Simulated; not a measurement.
# Zn vacancy in ZnSe (Stilleite), part 3 of 4

What does a Zn vacancy cost in ZnSe (Stilleite), and how do its neighbours move? It is set in a cell of 32 host atoms, in the charges 0, -1, -2.

DFT PBE, scalar-relativistic, plane waves, PAW. The steps go on from the part before.

## Step 17: Charge -1 again, with another moment

From the relaxed positions the run starts again with a total moment of 3 μB; the lower of the two states is kept.

File input.yaml:

```yaml
crystal:
  lattice:
    - [-5.7318403866, -5.7318403866, 5.7318403866]
    - [5.7318403866, -5.7318403866, -5.7318403866]
    - [5.7318403866, 5.7318403866, 5.7318403866]
  atoms:
    - { symbol: Zn, position: [0.007065158, 0.4987711725, 0.5009594181] }
    - { symbol: Zn, position: [0.5009246926, 0.257419822, 0.2502506835] }
    - { symbol: Zn, position: [0.2493579453, 0.257134952, 0.5016844027] }
    - { symbol: Zn, position: [-0.0018760857, 0.2480555708, 0.7561717905] }
    - { symbol: Zn, position: [0.7489228654, 0.4985099831, 0.7498004048] }
    - { symbol: Zn, position: [0.5005877589, 0.4991106065, 0.0079136562] }
    - { symbol: Zn, position: [1.0078127518, 0.7505077006, 0.2497055728] }
    - { symbol: Zn, position: [0.7492074561, -0.0012441684, 0.2498384979] }
    - { symbol: Zn, position: [0.4909456239, -0.0080137962, 0.4915064091] }
    - { symbol: Zn, position: [0.2489755279, -0.0014692184, 0.7498319125] }
    - { symbol: Zn, position: [-0.0018789111, 0.005529668, -0.0009503721] }
    - { symbol: Zn, position: [0.7554426612, 0.2475837892, -0.0015229069] }
    - { symbol: Zn, position: [0.742998102, 0.7409662252, 0.4920123777] }
    - { symbol: Zn, position: [0.4917040522, 0.7411569714, 0.7433644663] }
    - { symbol: Zn, position: [0.2491976612, 0.7508680648, 0.008106426] }
    - { symbol: Se, position: [0.2491775823, 0.7389265085, 0.249450708], spin: 0.75 }
    - { symbol: Se, position: [-0.0004911265, 0.7479660305, 0.4988353994] }
    - { symbol: Se, position: [0.4900667222, 0.4991712637, 0.2501833265], spin: 0.75 }
    - { symbol: Se, position: [0.2493355253, 0.4987105994, 0.4907720256], spin: 0.75 }
    - { symbol: Se, position: [0.000167076, 0.4991552636, 0.750877219] }
    - { symbol: Se, position: [0.7483900246, 0.7487330475, 0.7489256291] }
    - { symbol: Se, position: [0.4981669159, 0.7479758239, -0.0002531241] }
    - { symbol: Se, position: [5.07368e-05, 1.24602e-05, 0.2500718383] }
    - { symbol: Se, position: [0.750249634, 0.2495656358, 0.2498633328] }
    - { symbol: Se, position: [0.4983129404, 0.2488507848, 0.4990218126] }
    - { symbol: Se, position: [0.2493434442, 0.2497232449, 0.7512145539] }
    - { symbol: Se, position: [0.007618472, 0.2575882852, 0.0084552909], spin: 0.75 }
    - { symbol: Se, position: [0.7501177308, 0.4990295993, 0.0008499038] }
    - { symbol: Se, position: [0.7483531476, -0.0019736757, 0.500002516] }
    - { symbol: Se, position: [0.4988200767, -0.0023366494, 0.7485598106] }
    - { symbol: Se, position: [0.2493705647, 0.0002187068, 0.0008725165] }
  host:
    lattice:
      - [0.0, 2.8659201933, 2.8659201933]
      - [2.8659201933, 0.0, 2.8659201933]
      - [2.8659201933, 2.8659201933, 0.0]
    atoms:
      - { symbol: Zn, position: [0.0, 0.0, 0.0] }
      - { symbol: Se, position: [0.25, 0.25, 0.25] }
total_charge: -1
basis:
  ecutwfc: 420
  xc_grid: 2
kpoints:
  mp_grid: { grid: [2, 2, 2], shift: [0.5, 0.5, 0.5] }
hamiltonian:
  xc: pbe
scf:
  occupations: { method: gaussian, width: 0.01 }
output:
  forces: true
  stress: false
  eigenvalues: true
  populations: true
  charged_corrections:
    defect_position: [0.25, 0.5, 0.25]
    epsilon: [[10.7898, 0.0, 0.0], [0.0, 10.7898, 0.0], [0.0, 0.0, 10.7898]]
  write_density: true
  write_potential: true
  elf: true
  volumetric_format: npy
magnetization:
  spin_polarized: true
relax:
  adjacent_minimum: "off"
  f_tol: 0.025
  max_steps: 60
```

On the command line:

```sh
$ dft run input.yaml --threads 8 --pin off --max-ram 22528MiB --backend cpu --events-out ev --progress --plain --runs-dir out
```

What it wrote, cut to the lines that bear on the results:

```text
Warning: RAYON_NUM_THREADS=8 ignored (pool sized by the plan → 8); use --threads N
[...]
Pseudopotentials: kind: paw
Pseudopotential: Zn, paw, valence charge 12, recommended cutoff 420 eV (normal), Zn.paw
Pseudopotential: Se, paw, valence charge 16, recommended cutoff 420 eV (normal), Se.paw
Functional definition: PBE
[...]
Crystal: 31 atoms, lattice volume = 753.255 Å³
[...]
relax step   2: F+E_penalty+E_count = -137304.31058364 eV  Δ(F+E_penalty+E_count) = -5.498e-7 eV  max|allowed force component| = 1.652e-2 eV/Å  Δτ_max = 0.0000 Å  (5 SCF iters, accepted)
SCF converged after 5 iterations
Magnetization: 1.0000 μB (219.0000 up, 218.0000 down)
Absolute magnetization: 1.0393 μB (∫|ρ↑−ρ↓|, with the PAW one-centre terms)
Spin contamination: 0.0009 ħ² per cell (⟨S²⟩ above its minimum at these occupations)
```

## Step 18: The log goes on: Zn vacancy (site a), charge -1, atoms relaxed at the host's cell, started again with a moment of 3 muB

The log, continued, cut to the lines that bear on the results:

```text
[...]
Free energy (F): -137304.310584 eV
[...]
E sigma→0 (E₀):  -137304.309324 eV
Entropy (-TS):   -0.002519 eV (-0.081 meV/atom)
Fermi energy:    5.846910 eV
[...]
--- Forces (eV/Å), atoms counted from 1 ---
  atom   1  Zn     0.00961464     0.00823154     0.00941178
  atom   2  Zn    -0.01617200    -0.00084735     0.01195422
  atom   3  Zn    -0.00306521     0.01651961     0.01580725
  atom   4  Zn    -0.00139479     0.01523781     0.00014327
[...]
  F Makov-Payne    = -137304.098750  (F + E_corr1; no measured alignment; for a localised charge, not one spread in a band: unchecked)
  no potential alignment in this run, which stands beside a crystal: run the host's input off dft write-host-input, and read the two finished runs by dft place-levels (neither reads a slab, a wire or a sheet, whose cell leaves a vacuum)
--- Band table (eV; the first three rows and the last of 8) ---
[...]
```

## Step 19: The output, continued: Zn vacancy (site a), charge -1, atoms relaxed at the host's cell, started again with a moment of 3 muB

The log, continued:

```text
[... 2 lines left out ...]
--- Relaxed structure (2 steps of the walk, 2 accepted, 0 SCFs on fresh bases) ---
  F+E_penalty+E_count = -137304.31058364 eV   max|allowed force component| = 1.652e-2 eV/Å
  atoms:
    - { symbol: Zn, position: [0.007065158000000031, 0.49877117249999997, 0.5009594181] }
    - { symbol: Zn, position: [0.5009246926, 0.257419822, 0.25025068350000007] }
    - { symbol: Zn, position: [0.24935794529999997, 0.25713495199999997, 0.5016844027] }
    - { symbol: Zn, position: [-0.0018760856999999742, 0.2480555708, 0.7561717905] }
    - { symbol: Zn, position: [0.7489228654, 0.49850998310000005, 0.7498004047999999] }
    - { symbol: Zn, position: [0.5005877589, 0.4991106065, 0.0079136562] }
    - { symbol: Zn, position: [1.0078127518, 0.7505077006, 0.2497055728] }
    - { symbol: Zn, position: [0.7492074561000001, -0.0012441683999999675, 0.2498384979] }
    - { symbol: Zn, position: [0.49094562390000007, -0.00801379619999997, 0.49150640910000004] }
    - { symbol: Zn, position: [0.2489755279, -0.0014692184000000275, 0.7498319125] }
    - { symbol: Zn, position: [-0.0018789111000000005, 0.005529668, -0.000950372100000001] }
    - { symbol: Zn, position: [0.7554426612, 0.24758378919999996, -0.0015229069000000095] }
    - { symbol: Zn, position: [0.742998102, 0.7409662252, 0.49201237770000006] }
    - { symbol: Zn, position: [0.49170405220000013, 0.7411569714000001, 0.7433644663] }
    - { symbol: Zn, position: [0.24919766120000003, 0.7508680648000001, 0.008106426] }
    - { symbol: Se, position: [0.24917758229999998, 0.7389265085, 0.24945070800000002] }
    - { symbol: Se, position: [-0.0004911265000000775, 0.7479660304999999, 0.4988353994] }
    - { symbol: Se, position: [0.4900667222000001, 0.4991712637, 0.2501833265] }
    - { symbol: Se, position: [0.24933552530000003, 0.49871059940000007, 0.4907720256] }
    - { symbol: Se, position: [0.00016707599999998823, 0.49915526359999995, 0.7508772189999999] }
    - { symbol: Se, position: [0.7483900246000001, 0.7487330475, 0.7489256291] }
    - { symbol: Se, position: [0.4981669159, 0.7479758239, -0.00025312409999998786] }
    - { symbol: Se, position: [5.07367999999786e-5, 1.2460199999980714e-5, 0.2500718383] }
    - { symbol: Se, position: [0.750249634, 0.2495656358, 0.24986333279999998] }
    - { symbol: Se, position: [0.49831294040000007, 0.24885078480000003, 0.4990218126] }
    - { symbol: Se, position: [0.24934344420000001, 0.24972324489999995, 0.7512145539000001] }
    - { symbol: Se, position: [0.007618471999999987, 0.2575882852, 0.008455290899999968] }
    - { symbol: Se, position: [0.7501177308, 0.4990295993, 0.0008499037999999959] }
    - { symbol: Se, position: [0.7483531476000002, -0.001973675699999969, 0.500002516] }
    - { symbol: Se, position: [0.49882007670000006, -0.002336649399999974, 0.7485598106] }
    - { symbol: Se, position: [0.24937056470000002, 0.000218706799999982, 0.0008725165000000035] }
--- Löwdin populations: 31 sites ---
  site symbol       q [e]    m [muB]
     0     Zn     10.7873     0.0010
     1     Zn     10.7877     0.0009
     2     Zn     10.7874     0.0009
     3     Zn     10.7869     0.0010
     4     Zn     10.7870     0.0004
     5     Zn     10.7873     0.0010
     6     Zn     10.7879     0.0009
     7     Zn     10.7869     0.0004
     8     Zn     10.7877     0.0010
     9     Zn     10.7865     0.0004
    10     Zn     10.7872     0.0010
    11     Zn     10.7871     0.0009
    12     Zn     10.7874     0.0009
    13     Zn     10.7871     0.0010
    14     Zn     10.7875     0.0009
    15     Se     16.9284     0.1510
    16     Se     17.0364     0.0288
    17     Se     16.9268     0.1568
    18     Se     16.9255     0.1609
    19     Se     17.0361     0.0296
    20     Se     17.0357     0.0306
    21     Se     17.0359     0.0303
    22     Se     17.0370     0.0274
    23     Se     17.0366     0.0283
    24     Se     17.0367     0.0281
    25     Se     17.0364     0.0287
    26     Se     16.9235     0.1676
    27     Se     17.0364     0.0289
    28     Se     17.0355     0.0312
    29     Se     17.0357     0.0305
    30     Se     17.0370     0.0272
  spilling = 0.006983 (of n_electrons = 437.000000)
```

It took 2 min on 8 threads of Intel Xeon Platinum 8259CL at 2.50GHz (Skylake/Cascade Lake), shared host; peak memory 6.7 GiB.

Step by step:

```
step  energy from step 1 (eV/cell)  largest force component (eV/Å)
   1                        0.0000                          0.0165
   2                        0.0000                          0.0165
```

Step 1 is the start. Step 2 solves the same geometry again.

Total moment 1.00 μB. The largest moments inside atomic spheres (μB): Se27 (0.09), Se19 (0.09), Se18 (0.08), Se16 (0.08).

For the maps the cell is shifted so that the defect's site lies at its middle.

Density in a lattice plane of the grid's cell (edges 9.93 and 9.93 Å, at 0.499 of the third edge), which holds Zn and Se.

Ten even steps from '0' (0.00 e/Å³) to '9' (38.82 e/Å³):
```
100002200000000000000002
000000000000000000000000
000000000000000000000000
000000000000000000000000
000002820002810000000000
000001100003300000000000
000000000000000000000000
000000000000000000000000
000000000000000000100000
000000000000000006710000
000000000000000003100000
000000000000000000000000
000000000000000000000000
100000000000000000100000
910000000000000003810003
200000000000000001000002
000000000000000000000000
000000000000000000000000
000000100000000000000000
910004910000000000000003
```
Columns run along the first of these edges and rows up along the second, over one cell in 24 and 20 even steps from the bottom left corner. Atoms in the plane (fractional): Zn at (0.25, 0.74), Zn at (0.99, 0.99), Zn at (0.74, 0.25), Se at (0.73, 0.49), Se at (0.49, 0.73), Se at (0.24, 0.99), Se at (0.99, 0.24).

ELF in the same plane.

Values, 12 rows by 12 columns:
```
0.17 0.42 0.78 0.81 0.56 0.05 0.19 0.24 0.08 0.02 0.13 0.17
0.09 0.19 0.44 0.19 0.17 0.55 0.71 0.70 0.21 0.02 0.07 0.13
0.01 0.08 0.17 0.00 0.18 0.79 0.16 0.75 0.19 0.01 0.02 0.02
0.02 0.11 0.17 0.16 0.42 0.81 0.81 0.71 0.04 0.20 0.21 0.08
0.02 0.06 0.12 0.09 0.26 0.70 0.61 0.05 0.72 0.75 0.70 0.24
0.01 0.02 0.01 0.01 0.01 0.02 0.02 0.63 0.80 0.17 0.71 0.19
0.17 0.24 0.07 0.01 0.03 0.04 0.02 0.71 0.81 0.79 0.54 0.05
0.75 0.75 0.23 0.02 0.04 0.03 0.01 0.26 0.41 0.18 0.17 0.57
0.13 0.74 0.17 0.01 0.02 0.01 0.01 0.09 0.15 0.00 0.20 0.80
0.80 0.56 0.05 0.17 0.23 0.07 0.01 0.12 0.17 0.18 0.44 0.78
0.20 0.17 0.57 0.75 0.75 0.23 0.02 0.06 0.11 0.07 0.19 0.41
0.00 0.20 0.79 0.13 0.75 0.16 0.01 0.02 0.02 0.01 0.09 0.16
```
Columns run along the first of these edges and rows up along the second, over one cell in 12 and 12 even steps from the bottom left corner. Atoms in the plane (fractional): Zn at (0.25, 0.74), Zn at (0.99, 0.99), Zn at (0.74, 0.25), Se at (0.73, 0.49), Se at (0.49, 0.73), Se at (0.24, 0.99), Se at (0.99, 0.24).

Both are smooth fields of the valence electrons: close to the nuclei they are not physical.

Spin density (up less down) in a lattice plane of the grid's cell (edges 9.93 and 9.93 Å, at 0.499 of the third edge), which holds Zn and Se.

Ten even steps from ' ' (-0.02 e/Å³) to '@' (0.05 e/Å³):
```
------------====--------------------------------
----------====----------------------------------
----------------------++**++==------------------
--------------------++##%%**==------------------
----------==++----==++==  ====------------------
------------==------==--==##++------------------
------------------==**@@@@**==------------------
--------------------==++==--------==----==------
------------------------------==****==++++==----
----------------------------==##@@::  ####==----
----------------------------==####--++##++------
----------------------------============--------
------------------------------------------------
----------------------------------------------==
::--==----------------------------==++------==--
--==----------------------------------------==--
------------------------------------------------
------------------------------------------------
----------====----------------------------------
==----------::----------------------------------
```
Columns run along the first of these edges and rows up along the second, over one cell in 24 and 20 even steps from the bottom left corner. Atoms in the plane (fractional): Zn at (0.25, 0.74), Zn at (0.99, 0.99), Zn at (0.74, 0.25), Se at (0.73, 0.49), Se at (0.49, 0.73), Se at (0.24, 0.99), Se at (0.99, 0.24).

The highest ELF values outside the cores: 0.87 beside Se, off the lines to its neighbours, 0.9 Å from Se; 0.83 on the Se–Zn line, 0.9 Å from Se; 0.83 in the shell around Se, 0.8 Å from Se.

Both starts end within 3 meV of each other, with 1.00 and 1.00 μB.

## Step 20: Relaxing the defect, charge -2

The start comes from the relaxed geometry of the nearest charge.

input.yaml, as its differences from that of step 17:

```diff
@@ -21,6 +21,6 @@
     - { symbol: Zn, position: [0.2491976612, 0.7508680648, 0.008106426] }
-    - { symbol: Se, position: [0.2491775823, 0.7389265085, 0.249450708], spin: 0.75 }
+    - { symbol: Se, position: [0.2474448702, 0.7380299929, 0.2494355941], spin: 0.5 }
     - { symbol: Se, position: [-0.0004911265, 0.7479660305, 0.4988353994] }
-    - { symbol: Se, position: [0.4900667222, 0.4991712637, 0.2501833265], spin: 0.75 }
-    - { symbol: Se, position: [0.2493355253, 0.4987105994, 0.4907720256], spin: 0.75 }
+    - { symbol: Se, position: [0.4913135522, 0.498057318, 0.2514458426], spin: 0.5 }
+    - { symbol: Se, position: [0.2477921714, 0.4958270983, 0.4896752804], spin: 0.5 }
     - { symbol: Se, position: [0.000167076, 0.4991552636, 0.750877219] }
@@ -32,3 +32,3 @@
     - { symbol: Se, position: [0.2493434442, 0.2497232449, 0.7512145539] }
-    - { symbol: Se, position: [0.007618472, 0.2575882852, 0.0084552909], spin: 0.75 }
+    - { symbol: Se, position: [0.0042100295, 0.2546832333, 0.0074682105], spin: 0.5 }
     - { symbol: Se, position: [0.7501177308, 0.4990295993, 0.0008499038] }
@@ -45,3 +45,3 @@
       - { symbol: Se, position: [0.25, 0.25, 0.25] }
-total_charge: -1
+total_charge: -2
 basis:
```

On the command line:

```sh
$ dft run input.yaml --threads 8 --pin off --max-ram 22528MiB --backend cpu --events-out ev --progress --plain --runs-dir out
```

What it wrote, cut to the lines that bear on the results:

```text
Warning: RAYON_NUM_THREADS=8 ignored (pool sized by the plan → 8); use --threads N
[...]
Pseudopotentials: kind: paw
Pseudopotential: Zn, paw, valence charge 12, recommended cutoff 420 eV (normal), Zn.paw
Pseudopotential: Se, paw, valence charge 16, recommended cutoff 420 eV (normal), Se.paw
Functional definition: PBE
[...]
Crystal: 31 atoms, lattice volume = 753.255 Å³
Basis set: ecut = 420 eV, 14771 PW (Γ), exchange–correlation on 144×144×144 points (8 copies of the dense FFT grid, shifted against one another)
[...]
WARN: the starting moments were not kept: the SCF closed with an absolute magnetisation of 4.4e-4 μB, where they sum to 2 μB in size (4 sites). That is at most 0.1 of that sum. Measured as dr2_m measures the in/out step, that magnetisation stands 3.4e-9 eV from none, at or under the [...]
relax step   2: F+E_penalty+E_count = -137298.41547553 eV  Δ(F+E_penalty+E_count) = -3.273e-2 eV  max|allowed force component| = 9.028e-2 eV/Å  Δτ_max = 0.0533 Å  (7 SCF iters, dr2 threshold 2.74e-6 eV, accepted)
SCF iter   1: F=—  HF=-137298.423477 eV  |F-HF|=—  |Δ(HF+E_count)|=         —  Δρ=6.19e-4 (↑6.19e-4 ↓5.58e-4)  dr2=6.71e-3  dr2_m=2.81e-4  M=0.000 μB ∫|m|=0.003 μB  β_m=0.30  ethr=2.49e-5  ⟨swp⟩=3.0  Hψ=3696  notcnv=0  defer=316
[...]
spin=Collinear: Resta preconditioning applied to the charge; magnetization (m = ρ↑ − ρ↓) channel mixes plain (no charge-response kernel on spin).
```

## Step 21: The log goes on: Zn vacancy (site a), charge -2, atoms relaxed at the host's cell

Output, continued, cut to the lines that bear on the results:

```text
SCF iter   2: F=—  HF=-137298.422237 eV  |F-HF|=—  |Δ(HF+E_count)|=   1.24e-3  Δρ=4.22e-4 (↑4.22e-4 ↓3.79e-4)  dr2=2.85e-3  dr2_m=1.42e-4  M=0.000 μB ∫|m|=0.002 μB  β_m=0.58  ethr=1.53e-6  ⟨swp⟩=1.0  Hψ=2432  notcnv=0  defer=316
[...]
  F Makov-Payne    = -137297.573782  (F + E_corr1; no measured alignment; for a localised charge, not one spread in a band: unchecked)
  no potential alignment in this run, which stands beside a crystal: run the host's input off dft write-host-input, and read the two finished runs by dft place-levels (neither reads a slab, a wire or a sheet, whose cell leaves a vacuum)
--- Band table (eV; the first three rows and the last of 8) ---
[...]
```

## Step 22: More of the same log: Zn vacancy (site a), charge -2, atoms relaxed at the host's cell

Output, continued, cut to the lines that bear on the results:

```text
[...]
--- Relaxed structure (3 steps of the walk, 3 accepted, 0 SCFs on fresh bases) ---
  F+E_penalty+E_count = -137298.42111498 eV   max|allowed force component| = 6.293e-3 eV/Å
  atoms:
    - { symbol: Zn, position: [0.010314508160199819, 0.49864129835704607, 0.5036899487168816] }
    - { symbol: Zn, position: [0.5029725948265253, 0.2599985059162072, 0.24989288194261638] }
[...]
    - { symbol: Se, position: [0.498069286366086, 0.7476698124982314, 0.0007487232313537207] }
    - { symbol: Se, position: [7.321133568545524e-5, 0.0005640156862397327, 0.24987724518512616] }
    - { symbol: Se, position: [0.7509488274593401, 0.24963013765231779, 0.2498539999068668] }
    - { symbol: Se, position: [0.49804257346016767, 0.2495335439485467, 0.4988398599568466] }
    - { symbol: Se, position: [0.24907108934417632, 0.249619294084359, 0.7517522932770738] }
```

[end of part 3 of 4]
